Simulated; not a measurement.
# AlCo2Si2: a trial structure relaxed

Aim: relax AlCo2Si2 from this start, structure listed in a database for this formula (P-3m1, No. 164), and see where it ends.

Computed with an electronic-structure code (DFT r2SCAN, scalar-relativistic, plane waves, PAW, unless a step's input says otherwise).

**1. The structure to begin with**

It takes space group P-3m1 (No. 164, trigonal). The conventional cell has a = 3.889 Å, b = 3.889 Å, c = 4.588 Å, α = 90.00°, β = 90.00°, γ = 120.00°. Al (site symmetry -3m) is surrounded by 6 Co at 2.37 Å and 6 Si at 2.76 Å. Co (site symmetry 3m) is surrounded by 5 Si at 2.25 to 2.40 Å and 3 Al at 2.37 Å. Around Si (site symmetry 3m) lie 5 Co at 2.25 to 2.40 Å and 3 Si at 2.64 Å and 3 Al at 2.76 Å.

Coordinates:

```
CELL_PARAMETERS angstrom
3.88940 0.00000 0.00000
-1.94470 3.36832 0.00000
0.00000 0.00000 4.58775
ATOMIC_POSITIONS crystal
Al 0.00000 0.00000 0.00000
Co 0.66667 0.33333 0.16211
Co 0.33333 0.66667 0.83789
Si 0.33333 0.66667 0.34807
Si 0.66667 0.33333 0.65193
```

**2. Quick check of gap, pressure and forces**

input.yaml reads:

```yaml
crystal:
  lattice:
    - [3.8893973413, 0.0, 0.0]
    - [-1.9446986706, 3.3683169029, 0.0]
    - [0.0, 0.0, 4.58775416]
  atoms:
    - { symbol: Al, position: [0.0, 0.0, 0.0] }
    - { symbol: Co, position: [0.66666667, 0.33333333, 0.16210706], spin: 3.0 }
    - { symbol: Co, position: [0.33333333, 0.66666667, 0.83789294], spin: 3.0 }
    - { symbol: Si, position: [0.33333333, 0.66666667, 0.34807052] }
    - { symbol: Si, position: [0.66666667, 0.33333333, 0.65192948] }
basis:
  ecutwfc: 500
kpoints:
  mp_grid: { grid: [6, 6, 4] }
hamiltonian:
  xc: r2scan
scf:
  occupations: { method: gaussian, width: 0.1 }
  lower_state_search: "off"
output:
  forces: true
  stress: true
  eigenvalues: true
  populations: true
magnetization:
  spin_polarized: true
```

Run with:

```sh
dft run input.yaml --threads 1 --pin off --max-ram 2560MiB --backend cpu --events-out ev --progress --plain --runs-dir out
```

Log (excerpt; [...] marks lines left out):

```text
[...]
this state was not tested for a lower state beside it, because the mixer in use, unlike msr1, does not test its closes by its own steps (another_mixer; see scf.mixing.algorithm and scf.lower_state_search)
SCF converged after 19 iterations
Magnetization: -0.0000 μB (22.5000 up, 22.5000 down)
Absolute magnetization: 0.0000 μB (∫|ρ↑−ρ↓|, with the PAW one-centre terms)
Spin contamination: 0.0000 ħ² per cell (⟨S²⟩ above its minimum at these occupations)
Per-site moments (μB) at R_I (Å): [(-9.954930328535305e-7, 0.9757670859863464), (-3.845831355711879e-6, 0.9269637485692103), (-3.84583135576932e-6, 0.9269637485692105), (7.074751119270255e-7, 0.9269637485692105), (7.074751119905199e-7, 0.9269637485692103)]
Free energy (F): -12083.923804 eV
[...]
E sigma→0 (E₀):  -12083.919580 eV
Entropy (-TS):   -0.008448 eV (-1.690 meV/atom)
Fermi energy:    13.940093 eV
[...]
--- Forces (eV/Å), atoms counted from 1 ---
  atom   1  Al    -0.00000000    -0.00000000     0.00000000
  atom   2  Co    -0.00000000     0.00000000     0.01372872
  atom   3  Co     0.00000000    -0.00000000    -0.01372872
  atom   4  Si    -0.00000000     0.00000000     0.03057672
  atom   5  Si     0.00000000    -0.00000000    -0.03057672
[...]
--- Stress (GPa, compression-positive) ---
        0.593635      -0.000000      -0.000000
       -0.000000       0.593635       0.000000
       -0.000000       0.000000      -0.428665
  P = ⅓ Tr σ = 0.2529 GPa (2.529 kbar)
--- Band table (eV; the first three rows and the last of 48) ---
[...]
--- Löwdin populations: 5 sites ---
  site symbol       q [e]    m [muB]
     0     Al      3.1201    -0.0000
     1     Co     16.7154    -0.0000
     2     Co     16.7154    -0.0000
     3     Si      3.9541     0.0000
     4     Si      3.9541     0.0000
  spilling = 0.012017 (of n_electrons = 45.000000)
```

Wall time 28 s (1 thread of Arm Neoverse V2, shared host); peak memory 0.53 GiB.

Per atom:

| atom | Löwdin electrons |
| --- | --- |
| Al1 | 3.12 |
| Co2 | 16.72 |
| Co3 | 16.72 |
| Si4 | 3.95 |
| Si5 | 3.95 |

The Löwdin counts miss 0.54 of the 45 electrons, which the atomic orbitals do not span, so they are no charges.

From the probe: pressure 0.3 GPa, largest force 0.03 eV/Å, gap on this mesh none (metal). By this gap the next run takes a mesh of 12×12×8.

(Continued in part 2 of 2.)
